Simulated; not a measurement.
**B2H4Cl2: single points with varied inputs**

How do the results and run time of B2H4Cl2 respond when the settings are drawn wide?

Computed with an electronic-structure code, Gaussian basis. Level: the settings change from run to run.

## 1. The molecule

An earlier PBE0-D4 in a triple-zeta def2 set relaxation fixed the geometry.

SMILES `[BH2-]1[Cl+][BH2-][Cl+]1`, 8 atoms, charge 0, spin multiplicity 1.

Atoms are counted from 1 here; the program's logs count them from 0.

Bond lengths: B1–Cl2 1.951 Å, B1–Cl4 1.951 Å, B1–H5 1.188 Å, B1–H6 1.189 Å, Cl2–B3 1.951 Å, B3–Cl4 1.951 Å, B3–H7 1.189 Å, B3–H8 1.188 Å. Angles: Cl2–B1–Cl4 94.7°, Cl2–B1–H5 109.8°, Cl2–B1–H6 108.3°, Cl4–B1–H5 109.8°, Cl4–B1–H6 108.3°, H5–B1–H6 122.4°, B1–Cl2–B3 81.6°, Cl2–B3–Cl4 94.7°, Cl2–B3–H7 108.3°, Cl2–B3–H8 109.8°, Cl4–B3–H7 108.3°, Cl4–B3–H8 109.8°, H7–B3–H8 122.4°, B1–Cl4–B3 81.6°.

## 2. BHLYP/pcseg-2

This run has atoms shaken by 0.08 Å, D3(BJ) dispersion, high accuracy.

in.yaml

```yaml
crystal:
  periodic: [false, false, false]
  atoms:
    - {symbol: B, position_ang: [-0.377651, 1.266189, -0.428439]}
    - {symbol: Cl, position_ang: [-1.371118, -0.347520, 0.497305]}
    - {symbol: B, position_ang: [0.412345, -1.264158, 0.444431]}
    - {symbol: Cl, position_ang: [1.007320, -0.092069, -1.037686]}
    - {symbol: H, position_ang: [-1.126050, 1.557101, -1.289454]}
    - {symbol: H, position_ang: [0.036469, 1.886890, 0.419374]}
    - {symbol: H, position_ang: [1.020847, -0.867910, 1.341302]}
    - {symbol: H, position_ang: [0.258828, -2.444792, 0.045168]}
basis:
  gaussian: {orbitals: pcseg-2}
hamiltonian: {xc: {name: BHLYP}, dispersion: d3bj}
accuracy: high
output: {forces: true}
```

Started as:

```
$ dft run in.yaml --threads 2 --pin off --events-out ev --progress --plain --max-ram 22528MiB --backend cpu
```

The program printed, shortened:

```text
Functional definition: BHLYP
  name "BHLYP"
  cite "Becke, J. Chem. Phys. 98, 1372 (1993) doi:10.1063/1.464304"
  cite "Becke, Phys. Rev. A 38, 3098 (1988) doi:10.1103/PhysRevA.38.3098"
  cite "Lee, Yang & Parr, Phys. Rev. B 37, 785 (1988) doi:10.1103/PhysRevB.37.785"
[...]
3265 factors; integrals over basis functions are off by at most 3.7e-9 eV
[...]
mean field -26464.46264859 eV, -972.5510640786 hartree, gradient 3.2e-8 eV, S^2 0.000000; 0 other end points of the search recorded, 0 dependent functions left out
[...]
reference -26464.46267734 eV, -972.5510651351 hartree; 24, 24 occupied and 160, 160 virtual orbitals, 3265 factors
Total energy: -26464.75346269 eV, -972.5617512996 hartree
Atom 0 at    -0.377651     1.266189    -0.428439 Å, force    -0.803241    -2.239290    -0.643402 eV/Å
Atom 1 at    -1.371118    -0.347520     0.497305 Å, force     0.366081     0.148720     0.131748 eV/Å
Atom 2 at     0.412345    -1.264158     0.444431 Å, force    -1.042379    -0.810046    -1.228475 eV/Å
Atom 3 at     1.007320    -0.092069    -1.037686 Å, force    -0.103922     0.571296    -0.237623 eV/Å
Atom 4 at    -1.126050     1.557101    -1.289454 Å, force     0.438696     0.169061    -0.028003 eV/Å
Atom 5 at     0.036469     1.886890     0.419374 Å, force     0.569125     0.764577     0.738599 eV/Å
Atom 6 at     1.020847    -0.867910     1.341302 Å, force     0.228938    -0.247088     0.608428 eV/Å
Atom 7 at     0.258828    -2.444792     0.045168 Å, force     0.346702     1.642769     0.658727 eV/Å
Dipole moment:     0.052594     0.122621    -0.050102 e Å
```

Wall time 16 s (2 threads of AMD EPYC 7R13, shared host); peak memory 0.98 GiB.

Largest force 2.464 eV/Å, dipole 0.68 D.

## 3. wB97X/aug-cc-pVTZ

This run has coordinates scaled by 1.25.

in.yaml

```yaml
crystal:
  periodic: [false, false, false]
  atoms:
    - {symbol: B, position_ang: [-0.429902, 1.435588, -0.543262]}
    - {symbol: Cl, position_ang: [-1.675198, -0.223894, 0.739614]}
    - {symbol: B, position_ang: [0.437323, -1.429339, 0.553712]}
    - {symbol: Cl, position_ang: [1.223923, -0.154704, -1.371630]}
    - {symbol: H, position_ang: [-1.262114, 1.929506, -1.669901]}
    - {symbol: H, position_ang: [0.244021, 2.353125, 0.412159]}
    - {symbol: H, position_ang: [1.281256, -1.073420, 1.724171]}
    - {symbol: H, position_ang: [0.180691, -2.836861, 0.155124]}
basis:
  gaussian: {orbitals: aug-cc-pVTZ}
hamiltonian: {xc: {name: wB97X}}
```

Started as:

```
$ dft run in.yaml --threads 2 --pin off --events-out ev --progress --plain --max-ram 22528MiB --backend cuda --devices 0, --max-vram 18GiB
```

The program printed, shortened:

```text
Functional definition: wB97X
  name "wB97X"
  cite "Chai & Head-Gordon, J. Chem. Phys. 128, 084106 (2008) doi:10.1063/1.2834918"
  cite "Becke, J. Chem. Phys. 107, 8554 (1997) doi:10.1063/1.475007"
[...]
  # The coefficients of nought are those of the uniform gas.
[...]
      + exact_x_lr(omega)
[...]
      + integral(e_c_pw_opposite_spin*poly(b97_u_opposite, 1, cos1, cos2, cos3, cos4))
1432 factors; their error is unknown
491 factors; integrals over basis functions are off by at most 3.1e-5 eV
[...]
mean field -26459.44783505 eV, -972.3667730801 hartree, gradient 3.4e-5 eV, S^2 0.000000; 0 other end points of the search recorded, 0 dependent functions left out
reference -26459.44777482 eV, -972.3667708669 hartree; 24, 24 occupied and 260, 260 virtual orbitals, 1432 factors
Total energy: -26459.44777482 eV, -972.3667708669 hartree
```

It took 3.8 s on 1 × H100 (card shared with other runs) with 2 threads of AMD EPYC 7R13, shared host; peak host memory 0.91 GiB.

## 4. PBE/aug-cc-pVDZ

Options: charge +1, multiplicity 2.

in.yaml

```yaml
crystal:
  periodic: [false, false, false]
  atoms:
    - {symbol: B, position_ang: [-0.343922, 1.148471, -0.434609]}
    - {symbol: Cl, position_ang: [-1.340158, -0.179115, 0.591692]}
    - {symbol: B, position_ang: [0.349858, -1.143472, 0.442970]}
    - {symbol: Cl, position_ang: [0.979138, -0.123763, -1.097304]}
    - {symbol: H, position_ang: [-1.009691, 1.543605, -1.335921]}
    - {symbol: H, position_ang: [0.195217, 1.882500, 0.329727]}
    - {symbol: H, position_ang: [1.025005, -0.858736, 1.379337]}
    - {symbol: H, position_ang: [0.144553, -2.269488, 0.124099]}
basis:
  gaussian: {orbitals: aug-cc-pVDZ}
total_charge: 1
magnetization: {spin_polarized: true, initial_magnetization: 1}
hamiltonian: {xc: {name: PBE}}
output: {forces: true}
```

Started as:

```
$ dft run in.yaml --threads 2 --pin off --events-out ev --progress --plain --max-ram 22528MiB --backend cpu
```

The program printed, shortened:

```text
Functional definition: PBE
  name "PBE"
  cite "Perdew, Burke & Ernzerhof, Phys. Rev. Lett. 77, 3865 (1996) doi:10.1103/PhysRevLett.77.3865"
  parent pbe
[...]
1312 factors; their error is unknown
[...]
mean field -26441.44985234 eV, -971.7053594151 hartree, gradient 2.5e-5 eV, S^2 0.751266; 4 other end points of the search recorded, 0 dependent functions left out
[...]
reference -26441.44992368 eV, -971.7053620367 hartree; 24, 23 occupied and 112, 113 virtual orbitals, 1312 factors
Total energy: -26441.44992368 eV, -971.7053620367 hartree
Atom 0 at    -0.343922     1.148471    -0.434609 Å, force    -0.325994    -1.590203    -0.499810 eV/Å
Atom 1 at    -1.340158    -0.179115     0.591692 Å, force     0.418256     0.298659     0.449341 eV/Å
Atom 2 at     0.349858    -1.143472     0.442970 Å, force    -0.961673     0.509789    -1.303890 eV/Å
Atom 3 at     0.979138    -0.123763    -1.097304 Å, force     0.290119     0.295571     0.542577 eV/Å
Atom 4 at    -1.009691     1.543605    -1.335921 Å, force    -0.325100     0.447067    -0.431662 eV/Å
Atom 5 at     0.195217     1.882500     0.329727 Å, force     0.352511     0.662330     0.505847 eV/Å
Atom 6 at     1.025005    -0.858736     1.379337 Å, force     0.529471     0.077733     0.729687 eV/Å
Atom 7 at     0.144553    -2.269488     0.124099 Å, force     0.022410    -0.700947     0.007909 eV/Å
Dipole moment:     0.058437     0.049025     0.081839 e Å
```

Run time: 14 s. Hardware: 2 threads of AMD EPYC 7R13, shared host; peak memory 0.43 GiB.

Largest force 1.698 eV/Å, ⟨S²⟩ 0.751.

## 5. B2GP-PLYP/def2-TZVPP

This run has multiplicity 3, a grid of angular degree 11, the search for lower states set to full.

in.yaml: that of step 4 with these lines changed.

```diff
@@ -12,6 +12,6 @@
 basis:
-  gaussian: {orbitals: aug-cc-pVDZ}
-total_charge: 1
-magnetization: {spin_polarized: true, initial_magnetization: 1}
-hamiltonian: {xc: {name: PBE}}
+  gaussian: {orbitals: def2-TZVPP, final_grid: {core_spheres: 5, valence_spheres: 4, degree: 11}}
+magnetization: {spin_polarized: true, initial_magnetization: 2}
+hamiltonian: {xc: {name: B2GP-PLYP}}
+scf: {lower_state_search: full}
 output: {forces: true}
```

Launched as before.

The program printed, shortened:

```text
Functional definition: B2GP-PLYP
  name "B2GP-PLYP"
  cite "Karton, Tarnopolsky, Lamère, Schatz & Martin, J. Phys. Chem. A 112, 12868 (2008) doi:10.1021/jp801805p"
  cite "Becke, Phys. Rev. A 38, 3098 (1988) doi:10.1103/PhysRevA.38.3098"
  cite "Lee, Yang & Parr, Phys. Rev. B 37, 785 (1988) doi:10.1103/PhysRevB.37.785"
[...]
1196 factors; integrals over basis functions are off by at most 1.3e-3 eV
[...]
mean field -26439.47627807 eV, -971.6328318985 hartree, gradient 3.2e-6 eV, S^2 2.015744; 16 other end points of the search recorded, 0 dependent functions left out
12 core orbitals not correlated: weight in the atoms' cores, before any rotation towards them, 1.000 or more for the frozen orbitals, at most 0.000 for the correlated occupied ones
reference -26439.47646457 eV, -971.6328387521 hartree; 13, 11 occupied and 177, 179 virtual orbitals, 1196 factors
second order -20.67188104 eV of doubles, -0.00000000 eV of singles
[...]
Total energy: -26446.91834174 eV, -971.9063226940 hartree
Atom 0 at    -0.343922     1.148471    -0.434609 Å, force    -0.425148    -2.101331    -2.009473 eV/Å
Atom 1 at    -1.340158    -0.179115     0.591692 Å, force     0.483192     0.659017     1.339139 eV/Å
Atom 2 at     0.349858    -1.143472     0.442970 Å, force    -1.013434    -0.157902    -2.753605 eV/Å
Atom 3 at     0.979138    -0.123763    -1.097304 Å, force     0.276050     0.701090     1.612780 eV/Å
Atom 4 at    -1.009691     1.543605    -1.335921 Å, force    -0.185534     0.763931    -0.079228 eV/Å
Atom 5 at     0.195217     1.882500     0.329727 Å, force     0.215078     0.710149     0.592523 eV/Å
Atom 6 at     1.025005    -0.858736     1.379337 Å, force     0.419532     0.034725     0.851140 eV/Å
Atom 7 at     0.144553    -2.269488     0.124099 Å, force     0.230265    -0.609679     0.446723 eV/Å
Dipole moment:    -0.120174     0.038776     0.196275 e Å
```

Run time: 60 s. Hardware: 2 threads of AMD EPYC 7R13, shared host; peak memory 0.95 GiB.

Largest force 2.938 eV/Å, dipole 1.12 D, ⟨S²⟩ 2.016.

## 6. PBE0/def2-TZVPD

This run has unrestricted orbitals, coordinates scaled by 1.25.

in.yaml

```yaml
crystal:
  periodic: [false, false, false]
  atoms:
    - {symbol: B, position_ang: [-0.429902, 1.435588, -0.543262]}
    - {symbol: Cl, position_ang: [-1.675198, -0.223894, 0.739614]}
    - {symbol: B, position_ang: [0.437323, -1.429339, 0.553712]}
    - {symbol: Cl, position_ang: [1.223923, -0.154704, -1.371630]}
    - {symbol: H, position_ang: [-1.262114, 1.929506, -1.669901]}
    - {symbol: H, position_ang: [0.244021, 2.353125, 0.412159]}
    - {symbol: H, position_ang: [1.281256, -1.073420, 1.724171]}
    - {symbol: H, position_ang: [0.180691, -2.836861, 0.155124]}
basis:
  gaussian: {orbitals: def2-TZVPD}
magnetization: {spin_polarized: true, initial_magnetization: 0}
hamiltonian: {xc: {name: PBE0}}
output: {forces: true}
```

Same command.

The program printed, shortened:

```text
Functional definition: PBE0
  name "PBE0"
  cite "Adamo & Barone, J. Chem. Phys. 110, 6158 (1999) doi:10.1063/1.478522"
  cite "Perdew, Burke & Ernzerhof, Phys. Rev. Lett. 77, 3865 (1996) doi:10.1103/PhysRevLett.77.3865"
  parent pbe
[...]
1150 factors; their error is unknown
[...]
mean field -26449.23765685 eV, -971.9915559521 hartree, gradient 2.9e-5 eV, S^2 0.000000; 0 other end points of the search recorded, 0 dependent functions left out
[...]
reference -26449.23770990 eV, -971.9915579018 hartree; 24, 24 occupied and 178, 178 virtual orbitals, 1150 factors
Total energy: -26449.23770990 eV, -971.9915579018 hartree
Atom 0 at    -0.429902     1.435588    -0.543262 Å, force    -0.152488     1.718238    -0.153599 eV/Å
Atom 1 at    -1.675198    -0.223894     0.739614 Å, force     2.854320     0.370025    -1.290146 eV/Å
Atom 2 at     0.437323    -1.429339     0.553712 Å, force     0.738930    -1.226601     0.973970 eV/Å
Atom 3 at     1.223923    -0.154704    -1.371630 Å, force    -2.113582     0.251443     2.327613 eV/Å
Atom 4 at    -1.262114     1.929506    -1.669901 Å, force     2.100177    -1.668392     2.829487 eV/Å
Atom 5 at     0.244021     2.353125     0.412159 Å, force    -1.611473    -2.694814    -2.300852 eV/Å
Atom 6 at     1.281256    -1.073420     1.724171 Å, force    -2.259803    -0.553026    -3.120935 eV/Å
Atom 7 at     0.180691    -2.836861     0.155124 Å, force     0.443919     3.803127     0.734461 eV/Å
Dipole moment:     0.063801     0.053535     0.089378 e Å
```

It took 6 s on 2 threads of AMD EPYC 7R13, shared host; peak memory 0.66 GiB.

Largest force 3.899 eV/Å, dipole 0.59 D, ⟨S²⟩ 0.000.

(Continued in part 2 of 2.)
